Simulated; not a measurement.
# CaWO4: one candidate structure, part 2 of 4

Aim: relax CaWO4 from this start, structure reported for this formula (I4_1/a, No. 88), and see where it ends.

DFT PBE, scalar-relativistic, plane waves, PAW.

### 3 Coarse relaxation

The input, input.yaml:

```yaml
crystal:
  lattice:
    - [-2.62145, 2.62145, 5.68685]
    - [2.62145, -2.62145, 5.68685]
    - [2.62145, 2.62145, -5.68685]
  atoms:
    - { symbol: Ca, position: [0.25, 0.75, 0.5] }
    - { symbol: Ca, position: [0.5, 0.5, 0.0] }
    - { symbol: W, position: [0.75, 0.25, 0.5] }
    - { symbol: W, position: [0.0, 0.0, 0.0] }
    - { symbol: O, position: [0.5942, 0.4863, 0.4093] }
    - { symbol: O, position: [0.2363, 0.327, 0.3921] }
    - { symbol: O, position: [0.077, 0.1849, 0.5907] }
    - { symbol: O, position: [0.9349, 0.8442, 0.6079] }
    - { symbol: O, position: [0.1558, 0.7637, 0.0907] }
    - { symbol: O, position: [0.5137, 0.923, 0.1079] }
    - { symbol: O, position: [0.673, 0.0651, 0.9093] }
    - { symbol: O, position: [0.8151, 0.4058, 0.8921] }
basis:
  ecutwfc: 420
kpoints:
  mp_grid: { grid: [6, 6, 6] }
hamiltonian:
  xc: pbe
scf:
  occupations: { method: gaussian, width: 0.1 }
  lower_state_search: "off"
output:
  forces: true
  stress: true
  eigenvalues: true
relax:
  adjacent_minimum: "off"
  f_tol: 0.04
  max_steps: 70
  cell: { stress_tol: 0.4 }
```

The run is started by

```sh
$ dft run input.yaml --threads 1 --pin off --max-ram 2560MiB --backend cpu --events-out ev --progress --plain --runs-dir out
```

Standard output:

```text
Warning: RAYON_NUM_THREADS=1 ignored (pool sized by the plan → 1); use --threads N
Engine: dft, aarch64-unknown-linux-gnu
Pseudopotentials: kind: paw
Pseudopotential: Ca, paw, valence charge 10, recommended cutoff 420 eV (normal), Ca.paw
Pseudopotential: W, paw, valence charge 14, recommended cutoff 420 eV (normal), W.paw
Pseudopotential: O, paw, valence charge 6, recommended cutoff 420 eV (normal), O.paw
Functional definition: PBE
  parameter kappa = 0.804
  parameter beta = 0.06672455060314922
  exchange = pbe_x(kappa = kappa, mu = beta*pi^2/3)
  correlation = pbe_c(beta = beta)
Crystal: 12 atoms, lattice volume = 156.320 Å³
Basis set: ecut = 420 eV, 3043 PW (Γ), exchange–correlation on 96×96×96 points (8 copies of the dense FFT grid, shifted against one another)
Bands: 60, of which v1, the nominal top of the filled ones, is band 48 counted from 1 (47 counted from 0)
Symmetry: 8 space group operations
Space group: I41/a (ITA 88), of the structure as read, at distance tolerance 5.4e-5 Å
k-points: 36 of 216
Non-local potential: Ca, projectors of the file, l = 0: 3, l = 1: 2, l = 2: 2
Non-local potential: W, projectors of the file, l = 0: 3, l = 1: 2, l = 2: 2, l = 3: 1
Non-local potential: O, projectors of the file, l = 0: 2, l = 1: 2, l = 2: 1
PAW form: soft (Blöchl's): semilocal exchange-correlation on the pseudo side does not see the compensation charge
PAW one-centre angular grid: Ca, 110 points (default); XC on 64 Gauss nodes
PAW one-centre angular grid: W, 590 points (default); XC on 64 Gauss nodes
PAW one-centre angular grid: O, 110 points (default); XC on 64 Gauss nodes
Initial density: superposition of atomic densities (neutral atoms: chi_scale 0, normalization atom), corrected by the library's trained network
Initial wavefunctions: pseudopotential atomic-orbital guess
Functional: x = pbe(κ = 0.804, μ = 0.2195149727645171), c = pbe(β = 0.06672455060314922)
SCF iter   1: F=—  HF=-28954.939001 eV  |F-HF|=—  |Δ(HF+E_count)|=         —  Δρ=1.18e-3  dr2=9.88e-4  ethr=1.77e-3  ⟨swp⟩=9.1  Hψ=10133  notcnv=0
preconditioner: auto → Resta (q_TF=auto, 2.515 Å⁻¹)  ε∞=4.4  [insulator: Δε(μ)=4.290 eV  Ē_g=14.067 eV  σ=0.100 eV  W_gap=1.00  n_scr=36 (ndim 8)  ℏωp=25.9 eV  f_vac=0.040  D(μ)=0.00/eV (n_scr^D=0)  ε∞_Penn≈4.4]
SCF iter   2: F=—  HF=-28954.940338 eV  |F-HF|=—  |Δ(HF+E_count)|=   1.34e-3  Δρ=6.47e-4  dr2=1.99e-4  ethr=1.03e-6  ⟨swp⟩=2.2  Hψ=4217  notcnv=0
SCF iter   3: F=—  HF=-28954.940903 eV  |F-HF|=—  |Δ(HF+E_count)|=   5.65e-4  Δρ=2.85e-4  dr2=5.58e-5  ethr=2.08e-7  ⟨swp⟩=2.0  Hψ=2736  notcnv=0
SCF iter   4: F=—  HF=-28954.940948 eV  |F-HF|=—  |Δ(HF+E_count)|=   4.46e-5  Δρ=5.49e-5  dr2=2.61e-6  ethr=5.82e-8  ⟨swp⟩=2.2  Hψ=3103  notcnv=0
SCF iter   5: F=—  HF=-28954.940951 eV  |F-HF|=—  |Δ(HF+E_count)|=   3.67e-6  Δρ=1.30e-5  dr2=2.23e-7  ethr=2.72e-9  ⟨swp⟩=2.1  Hψ=3148  notcnv=0
SCF iter   6: F=-28954.940952 eV  HF=-28954.940952 eV  |F-HF|=2.00e-8  |Δ(HF+E_count)|=   3.67e-7  Δρ=2.94e-6  dr2=1.57e-8  ethr=1.04e-10  ⟨swp⟩=10.3  Hψ=9630  notcnv=0
SCF 1 converged in 6 iterations: F = -28954.940952 eV  dr2 = 1.57e-8
relax step   1: F+E_penalty+E_count = -28954.94095185 eV  Δ(F+E_penalty+E_count) = +0.000e0 eV  max|allowed force component| = 5.872e-1 eV/Å  Δτ_max = 0.0000 Å  P = +6.322 GPa  Ω = 156.320 Å³  (6 SCF iters, dr2 threshold 1.00e-7 eV, accepted)
Crystal: 12 atoms, lattice volume = 162.922 Å³
Basis set: ecut = 420 eV, 3203 PW (Γ), exchange–correlation on 96×96×96 points (8 copies of the dense FFT grid, shifted against one another)
Initial density: handed on by an earlier stage of this run
Initial wavefunctions: those handed on with the density
iter 1 solved again at ethr=1.17e-4 eV; its pass at ethr=3.10e-3 eV (dr2=1.12e-1 eV) is discarded
SCF iter   1: F=—  HF=-28955.037586 eV  |F-HF|=—  |Δ(HF+E_count)|=         —  Δρ=7.79e-3  dr2=1.14e-1  ethr=1.17e-4  ⟨swp⟩=1.0  Hψ=10837  notcnv=0
preconditioner: auto → Resta (q_TF=auto, 2.498 Å⁻¹)  ε∞=4.4  [insulator: Δε(μ)=4.039 eV  Ē_g=13.755 eV  σ=0.100 eV  W_gap=1.00  n_scr=36 (ndim 8)  ℏωp=25.4 eV  f_vac=0.051  D(μ)=0.00/eV (n_scr^D=0)  ε∞_Penn≈4.4]
SCF iter   2: F=—  HF=-28955.017183 eV  |F-HF|=—  |Δ(HF+E_count)|=   2.04e-2  Δρ=3.47e-3  dr2=2.01e-2  ethr=1.17e-4  ⟨swp⟩=2.0  Hψ=3402  notcnv=0
SCF iter   3: F=—  HF=-28955.013733 eV  |F-HF|=—  |Δ(HF+E_count)|=   3.45e-3  Δρ=1.58e-3  dr2=6.13e-3  ethr=2.09e-5  ⟨swp⟩=2.0  Hψ=2718  notcnv=0
SCF iter   4: F=—  HF=-28955.012665 eV  |F-HF|=—  |Δ(HF+E_count)|=   1.07e-3  Δρ=4.49e-4  dr2=6.10e-4  ethr=6.39e-6  ⟨swp⟩=2.9  Hψ=3621  notcnv=0
SCF iter   5: F=—  HF=-28955.012598 eV  |F-HF|=—  |Δ(HF+E_count)|=   6.69e-5  Δρ=7.85e-5  dr2=1.86e-5  ethr=6.35e-7  ⟨swp⟩=2.0  Hψ=3140  notcnv=0
SCF iter   6: F=-28955.012620 eV  HF=-28955.012619 eV  |F-HF|=1.19e-6  |Δ(HF+E_count)|=   2.03e-5  Δρ=1.69e-5  dr2=7.43e-7  ethr=1.25e-9  ⟨swp⟩=7.5  Hψ=10914  notcnv=0
SCF 2 converged in 6 iterations: F = -28955.012620 eV  dr2 = 7.43e-7
relax step   2: F+E_penalty+E_count = -28955.01261981 eV  Δ(F+E_penalty+E_count) = -7.167e-2 eV  max|allowed force component| = 3.110e-2 eV/Å  Δτ_max = 0.0203 Å  P = -0.669 GPa  Ω = 162.922 Å³  energy of the carried Pulay correction = -2.429e-2 eV  (6 SCF iters, dr2 threshold 1.20e-6 eV, accepted)
Crystal: 12 atoms, lattice volume = 161.742 Å³
Basis set: ecut = 420 eV, 3171 PW (Γ), exchange–correlation on 96×96×96 points (8 copies of the dense FFT grid, shifted against one another)
iter 1 solved again at ethr=6.17e-6 eV; its pass at ethr=3.10e-3 eV (dr2=5.93e-3 eV) is discarded
SCF iter   1: F=—  HF=-28955.021410 eV  |F-HF|=—  |Δ(HF+E_count)|=         —  Δρ=1.65e-3  dr2=5.87e-3  ethr=6.17e-6  ⟨swp⟩=2.9  Hψ=9851  notcnv=0
preconditioner: auto → Resta (q_TF=auto, 2.501 Å⁻¹)  ε∞=4.4  [insulator: Δε(μ)=4.143 eV  Ē_g=13.844 eV  σ=0.100 eV  W_gap=1.00  n_scr=36 (ndim 8)  ℏωp=25.5 eV  f_vac=0.042  D(μ)=0.00/eV (n_scr^D=0)  ε∞_Penn≈4.4]
SCF iter   2: F=—  HF=-28955.020444 eV  |F-HF|=—  |Δ(HF+E_count)|=   9.66e-4  Δρ=8.95e-4  dr2=1.06e-3  ethr=6.12e-6  ⟨swp⟩=2.0  Hψ=2763  notcnv=0
SCF iter   3: F=—  HF=-28955.020205 eV  |F-HF|=—  |Δ(HF+E_count)|=   2.39e-4  Δρ=4.47e-4  dr2=3.57e-4  ethr=1.11e-6  ⟨swp⟩=2.0  Hψ=3058  notcnv=0
SCF iter   4: F=—  HF=-28955.020152 eV  |F-HF|=—  |Δ(HF+E_count)|=   5.37e-5  Δρ=1.38e-4  dr2=4.05e-5  ethr=3.72e-7  ⟨swp⟩=2.0  Hψ=3112  notcnv=0
SCF iter   5: F=—  HF=-28955.020150 eV  |F-HF|=—  |Δ(HF+E_count)|=   2.12e-6  Δρ=2.60e-5  dr2=1.81e-6  ethr=4.22e-8  ⟨swp⟩=2.9  Hψ=3736  notcnv=0
SCF iter   6: F=-28955.020151 eV  HF=-28955.020151 eV  |F-HF|=9.06e-8  |Δ(HF+E_count)|=   1.11e-6  Δρ=4.71e-6  dr2=5.39e-8  ethr=1.25e-9  ⟨swp⟩=7.6  Hψ=8673  notcnv=0
SCF 3 converged in 6 iterations: F = -28955.020151 eV  dr2 = 5.39e-8
relax step   3: F+E_penalty+E_count = -28955.02015084 eV  Δ(F+E_penalty+E_count) = -7.531e-3 eV  max|allowed force component| = 2.035e-2 eV/Å  Δτ_max = 0.0136 Å  P = -0.051 GPa  Ω = 161.742 Å³  energy of the carried Pulay correction = -2.002e-2 eV  (6 SCF iters, dr2 threshold 1.20e-6 eV, accepted)
Initial wavefunctions: pseudopotential atomic-orbital guess (no wavefunctions were taken with the density)
iter 1 solved again at ethr=4.64e-8 eV; its pass at ethr=3.10e-3 eV (dr2=4.46e-5 eV) is discarded
SCF iter   1: F=—  HF=-28955.044011 eV  |F-HF|=—  |Δ(HF+E_count)|=         —  Δρ=3.42e-4  dr2=2.59e-5  ethr=4.64e-8  ⟨swp⟩=3.5  Hψ=15531  notcnv=0
preconditioner: auto → Resta (q_TF=auto, 2.501 Å⁻¹)  ε∞=4.4  [insulator: Δε(μ)=4.126 eV  Ē_g=13.831 eV  σ=0.100 eV  W_gap=1.00  n_scr=36 (ndim 8)  ℏωp=25.5 eV  f_vac=0.044  D(μ)=0.00/eV (n_scr^D=0)  ε∞_Penn≈4.4]
SCF iter   2: F=—  HF=-28955.044464 eV  |F-HF|=—  |Δ(HF+E_count)|=   4.52e-4  Δρ=1.67e-4  dr2=9.68e-6  ethr=2.70e-8  ⟨swp⟩=2.0  Hψ=3304  notcnv=0
SCF iter   3: F=—  HF=-28955.044591 eV  |F-HF|=—  |Δ(HF+E_count)|=   1.27e-4  Δρ=7.81e-5  dr2=1.50e-6  ethr=1.01e-8  ⟨swp⟩=2.0  Hψ=2688  notcnv=0
SCF iter   4: F=—  HF=-28955.044425 eV  |F-HF|=—  |Δ(HF+E_count)|=   1.66e-4  Δρ=7.56e-6  dr2=2.33e-8  ethr=1.57e-9  ⟨swp⟩=2.0  Hψ=3312  notcnv=0
SCF iter   5: F=-28955.044425 eV  HF=-28955.044425 eV  |F-HF|=5.28e-9  |Δ(HF+E_count)|=   1.05e-7  Δρ=1.00e-6  dr2=9.91e-10  ethr=8.00e-12  ⟨swp⟩=8.2  Hψ=8671  notcnv=0
SCF 4 converged in 5 iterations: F = -28955.044425 eV  dr2 = 9.91e-10
relax step   4: F+E_penalty+E_count = -28955.04442538 eV  Δ(F+E_penalty+E_count) = -2.427e-2 eV  max|allowed force component| = 2.061e-2 eV/Å  Δτ_max = 0.0000 Å  P = +0.207 GPa  Ω = 161.742 Å³  stress off target by 2.39e-1 GPa  SCF on the basis re-selected at this cell (its energy is not comparable with the rows above)  (5 SCF iters)
basis re-selected at this cell: Δ(F+E_penalty+E_count) = -2.427e-2 eV, ΔP = +0.257 GPa vs the last step (what re-selecting the basis moved, of the pressure what is left beyond the Pulay correction that the steps carried, after the strain that the cell walked since its last selection, with what the two solves' SCF thresholds leave and, on support functions, any second-order correction that the steps lacked; it is no measure of the basis error at this ecutwfc). This SCF's stress stands 2.39e-1 GPa from its target on what of the cell is left free (relax.cell.stress_tol is 4.00e-1 GPa) and its largest allowed force component is 2.06e-2 eV/Å (relax.f_tol is 4.00e-2 eV/Å): within both
SCF converged after 5 iterations
Free energy (F): -28955.044425 eV
Harris-Foulkes:  -28955.044425 eV  (|F-HF|=5.28e-9)
Internal energy: -28955.044425 eV  (E = F + TS)
E sigma→0 (E₀):  -28955.044425 eV
Fermi energy:    8.929309 eV
--- Per-component energies (eV) ---
  E_band       = -836.004959
  E_kinetic    = 2847.466472
  E_local      = -6533.122245  (includes V_loc(G=0)·N_el)
  E_nonlocal   = 509.160404
  E_hartree    = 2285.548312
  E_xc         = -1396.143244
  E_vxc        = -1569.011028  (∫ρ·V_xc dr)
  E_paw        = -20104.172045  (= ΣΔE_a)
  E_vpaw       = -661.614453  (= ΣTr[D̂ρ^β])
  E_aug_tail   = 0.019597  (compensation charges beyond the density's cutoff)
  E_ewald      = -6563.801675
  E_smearing   = -0.000000  (= −TS)
  E_closure    = 0.000000  (closes the sum)
  Σ components = -28955.044425   (vs F -28955.044425, Δ=0.00e0)
--- Forces (eV/Å), atoms counted from 1 ---
  atom   1  Ca     0.00000000     0.00000000     0.00000000
  atom   2  Ca    -0.00000000     0.00000000     0.00000000
  atom   3  W      0.00000000     0.00000000     0.00000000
  atom   4  W      0.00000000     0.00000000     0.00000000
  atom   5  O      0.00409170    -0.02060681    -0.00271178
  atom   6  O      0.02060681     0.00409170    -0.00271178
  atom   7  O     -0.00409170     0.02060681    -0.00271178
  atom   8  O     -0.02060681    -0.00409170    -0.00271178
  atom   9  O     -0.00409170     0.02060681     0.00271178
  atom  10  O     -0.02060681    -0.00409170     0.00271178
  atom  11  O      0.00409170    -0.02060681     0.00271178
  atom  12  O      0.02060681     0.00409170     0.00271178
  max |Σ_I F_I| component: 6.94e-18 eV/Å
--- Stress (GPa, compression-positive) ---
        0.238538      -0.000000      -0.000000
        0.000000       0.238538       0.000000
       -0.000000       0.000000       0.142725
  P = ⅓ Tr σ = 0.2066 GPa (2.066 kbar)
--- Band table (eV; the first three rows and the last of 36) ---
  k-point 0: bands = ["-66.6685", "-66.6679", "-31.0989", "-31.0909", "-31.0909", "-31.0850", "-31.0850", "-31.0753", "-30.9293", "-30.9164", "-12.1734", "-12.0549", "-12.0549", "-12.0500", "-12.0500", "-11.9103", "-10.3189", "-9.3407", "-9.2133", "-9.1409", "-9.1027", "-9.1027", "-8.9846", "-8.9846", "2.4068", "2.7123", "2.7514", "2.7514", "2.8558", "3.1498", "3.3984", "3.8798", "3.8798", "3.9080", "3.9810", "4.2373", "5.0484", "5.0484", "5.2854", "5.6291", "5.7360", "5.7360", "5.7825", "5.7825", "6.2031", "6.5516", "6.8656", "6.8656", "10.9913", "11.4509", "11.6963", "11.7108", "12.6936", "12.9879", "12.9879", "13.4071", "13.4071", "13.4193", "13.8972", "14.2870"]
  k-point 1: bands = ["-66.6685", "-66.6679", "-31.0986", "-31.0918", "-31.0907", "-31.0871", "-31.0842", "-31.0757", "-30.9267", "-30.9170", "-12.1768", "-12.0781", "-12.0759", "-12.0602", "-12.0297", "-11.9085", "-10.1572", "-9.4097", "-9.1985", "-9.1708", "-9.1669", "-9.0482", "-9.0275", "-8.9866", "2.4539", "2.5351", "2.7429", "2.9494", "3.0647", "3.2510", "3.4041", "3.7381", "3.7783", "3.8457", "3.9788", "4.3153", "4.8955", "5.1149", "5.2071", "5.5986", "5.7503", "5.7893", "5.8386", "5.8685", "6.2999", "6.4846", "6.6249", "6.7866", "11.0837", "11.5116", "11.6156", "11.7991", "12.8279", "12.9007", "13.1723", "13.2468", "13.3827", "13.6059", "14.1559", "14.3737"]
  k-point 2: bands = ["-66.6684", "-66.6681", "-31.0978", "-31.0939", "-31.0896", "-31.0890", "-31.0820", "-31.0770", "-30.9235", "-30.9194", "-12.1725", "-12.1158", "-12.0928", "-12.0619", "-11.9867", "-11.9158", "-9.8624", "-9.5968", "-9.3400", "-9.1776", "-9.1703", "-9.0556", "-8.9910", "-8.9866", "2.4998", "2.6777", "2.7292", "2.9904", "3.1286", "3.2746", "3.5756", "3.7434", "3.7690", "3.8180", "3.9791", "4.2932", "4.9908", "5.0950", "5.1184", "5.4710", "5.6845", "5.7943", "5.8807", "6.0584", "6.1336", "6.3597", "6.4863", "6.6135", "11.1796", "11.3839", "11.6532", "11.8229", "12.6135", "12.8893", "13.2014", "13.4653", "13.6959", "13.8904", "14.2659", "14.4603"]
  k-point 35: bands = ["-66.6682", "-66.6682", "-31.0946", "-31.0946", "-31.0881", "-31.0881", "-31.0813", "-31.0813", "-30.9218", "-30.9218", "-12.1473", "-12.1473", "-12.0785", "-12.0785", "-11.9498", "-11.9498", "-9.7772", "-9.7772", "-9.2068", "-9.2068", "-9.1534", "-9.1534", "-8.9428", "-8.9428", "2.5197", "2.5197", "2.9673", "2.9673", "3.1466", "3.1466", "3.5491", "3.5491", "3.5885", "3.5885", "4.5324", "4.5324", "4.8829", "4.8829", "4.9089", "4.9089", "5.4622", "5.4622", "6.4011", "6.4011", "6.4899", "6.4899", "6.8024", "6.8024", "11.1644", "11.1644", "11.4662", "11.4662", "12.7797", "12.7797", "13.7237", "13.7237", "13.9887", "13.9887", "14.2099", "14.2099"]
--- Relaxed structure (3 steps of the walk, 3 accepted, 1 SCFs on fresh bases) ---
  F+E_penalty+E_count = -28955.04442538 eV   max|allowed force component| = 2.061e-2 eV/Å   (the final SCF, on the basis selected at the relaxed cell)
  cell:  # Å, volume = 161.7417 Å³
    - [-2.6507246915885245, 2.6507246915885245, 5.7548352634423745]
    - [2.6507246915885245, -2.6507246915885245, 5.7548352634423745]
    - [2.6507246915885245, 2.6507246915885245, -5.7548352634423745]
  atoms:
    - { symbol: Ca, position: [0.24999999999999994, 0.7500000000000001, 0.5000000000000001] }
    - { symbol: Ca, position: [0.5, 0.5, 6.560198873069022e-34] }
    - { symbol: W, position: [0.7500000000000001, 0.24999999999999994, 0.5000000000000001] }
    - { symbol: W, position: [5.299268084541904e-20, -2.1524829626777474e-21, -9.027796614315168e-35] }
    - { symbol: O, position: [0.5933930373211451, 0.48503501758731915, 0.40761486097905303] }
    - { symbol: O, position: [0.2350350175873191, 0.32742015660826607, 0.391641980266174] }
    - { symbol: O, position: [0.07742015660826607, 0.1857781763420921, 0.5923851390209469] }
    - { symbol: O, position: [0.9357781763420921, 0.8433930373211451, 0.6083580197338261] }
    - { symbol: O, position: [0.156606962678855, 0.764964982412681, 0.09238513902094697] }
    - { symbol: O, position: [0.514964982412681, 0.9225798433917338, 0.10835801973382594] }
    - { symbol: O, position: [0.6725798433917339, 0.06422182365790785, 0.9076148609790531] }
    - { symbol: O, position: [0.814221823657908, 0.40660696267885493, 0.891641980266174] }
```

Run time: 75 s. Hardware: 1 thread of Arm Neoverse V2, shared host; peak memory 0.59 GiB.

Step by step:

| step | energy from step 1 (eV/cell) | largest force component (eV/Å) | pressure (GPa) | volume (Å³) |
| --- | --- | --- | --- | --- |
| 1 | 0.0000 | 0.5872 | 6.32 | 156.32 |
| 2 | -0.0717 | 0.0311 | -0.67 | 162.92 |
| 3 | -0.0792 | 0.0204 | -0.05 | 161.74 |
| 4 | -0.1035 | 0.0206 | 0.21 | 161.74 |

Step 1 is the start. Step 4 repeats the geometry before it on a plane-wave basis chosen anew for that cell, so its energy need not be comparable with the rows above.

Lengths and angles in the start's conventional setting:

|  | before | after | change |
| --- | --- | --- | --- |
| a (Å) | 5.243 | 5.301 | +1.1 % |
| b (Å) | 5.243 | 5.301 | +1.1 % |
| c (Å) | 11.374 | 11.510 | +1.2 % |
| volume (Å³/atom) | 13.03 | 13.48 | +3.5 % |
| shortest distance (Å) | 1.782 | 1.800 | +1.1 % |
| space group (0.01 Å) | I4_1/a | I4_1/a | same |

The run keeps the 8 symmetry operations of the start, so it could not have lowered the symmetry.

(Part 2 of 4 ends here.)
